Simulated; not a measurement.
# The first electron to leave Al⁴⁺

Aim: remove one electron from each of the outer sub-shells of Al⁴⁺ ([He] 2s2 2p5) in turn, let the ion relax, and find the cheapest removal. The parent's configuration is the lowest that an earlier search found at this level.

Method: scalar-relativistic Kohn-Sham, PBE, spin-polarised, spherical densities, finite nucleus; open shells are filled with parallel spins first. Code: a radial shooting solver on a logarithmic mesh, Libxc functionals.

1 further run of the same task is left out (set aside as unsound or not needed).

## Step 1: The atom as given

```
element            : aluminium (Z = 13)
charge             : +4
electrons          : 9
configuration      : [He] 2s2 2p5
nuclear rms radius : 3.061 fm
```

Outer shells as boxes (Hund's rule):

Al⁴⁺
```
[He] core
2s [↑↓]
2p [↑↓][↑↓][↑ ]
```

In the logs a row gives level, spin channel, occupation and eigenvalue; Etot, Ekin, Encl (electron-nucleus), Eh (Hartree) and Exc are energies, all in hartree; err is the last residual, it the number of iterations.

## Step 2: The parent, Al⁴⁺

From an earlier run at this level the parent has E = -236.298754 hartree and these outer levels (eV):

```csv
level,occupation,energy (eV)
1s up,1,-1591.3
1s down,1,-1589.8
2s up,1,-177.68
2s down,1,-174.74
2p up,3,-140.17
2p down,2,-136.96
```

## Step 3: Remove 2p: [He] 2s2 2p4

The run's settings:

```text
Z 13
configuration [He] 2s2 2p4
relativity scalar-relativistic
functional pbe,pbe
spin polarised
nucleus finite rms 3.061 fm
c 137.035999084
```

Output:

```text
1s      1   1.0000         -60.28636857
2s      1   1.0000          -7.91418101
2p      1   3.0000          -6.59283794
1s      2   1.0000         -60.16575934
2s      2   1.0000          -7.66587641
2p      2   1.0000          -6.31840517
Etot -230.6289624499821
Ekin 231.20742039424562
Encl -519.2892056308926
Eh 72.95610050383128
Exc -15.503277717166398
err 1.1257488650647776e-10
it 19
```

E − E(parent) = 154.28 eV.

## Step 4: Remove 2s: [He] 2s1 2p5

Changes since step 3:

```diff
@@ -1,3 +1,3 @@
 Z 13
-configuration [He] 2s2 2p4
+configuration [He] 2s1 2p5
 relativity scalar-relativistic
```

Output:

```text
1s      1   1.0000         -60.17103997
2s      1   1.0000          -7.87797872
2p      1   3.0000          -6.53076587
1s      2   1.0000         -60.05226332
2s      2   0.0000          -7.61161921
2p      2   2.0000          -6.26810891
Etot -229.2836328507314
Ekin 229.84042516353108
Encl -517.1565950877846
Eh 73.50324567763758
Exc -15.470708604115524
err 1.4380865804878877e-10
it 19
```

E − E(parent) = 190.89 eV.

## Step 5: Remove 1s: 1s1 2s2 2p5

Changes since step 4:

```diff
@@ -1,3 +1,3 @@
 Z 13
-configuration [He] 2s1 2p5
+configuration 1s1 2s2 2p5
 relativity scalar-relativistic
```

Output:

```text
1s      1   1.0000         -64.94169635
2s      1   1.0000          -8.26720153
2p      1   3.0000          -7.01742310
1s      2   0.0000         -62.43401791
2s      2   1.0000          -8.04031946
2p      2   2.0000          -6.79533716
Etot -175.578406443867
Ekin 175.8682997001799
Encl -401.74158413522196
Eh 63.57724034636128
Exc -13.28236235518623
err 1.955560972318836e-09
it 112
```

E − E(parent) = 1652.3 eV.

## Step 6: All runs together

| case | final configuration | Δ-SCF (eV) | −ε of the level emptied (eV) |
| --- | --- | --- | --- |
| remove 2p | [He] 2s2 2p4 | 154.28 | 136.96 |
| remove 2s | [He] 2s1 2p5 | 190.89 | 174.74 |
| remove 1s | 1s1 2s2 2p5 | 1652.3 | 1589.8 |

In words: Removal from 2p costs least (154.28 eV), ahead of 2s (190.89 eV). 2p is also the highest occupied level of the parent. NIST lists 153.83 eV (semi-empirical), between the same two configurations. Open shells are spherical and high-spin; term and fine-structure splittings are not resolved.

Run times: 4 timed runs behind this took 0.16 to 0.82 s of wall time each, on one thread (processor not recorded).
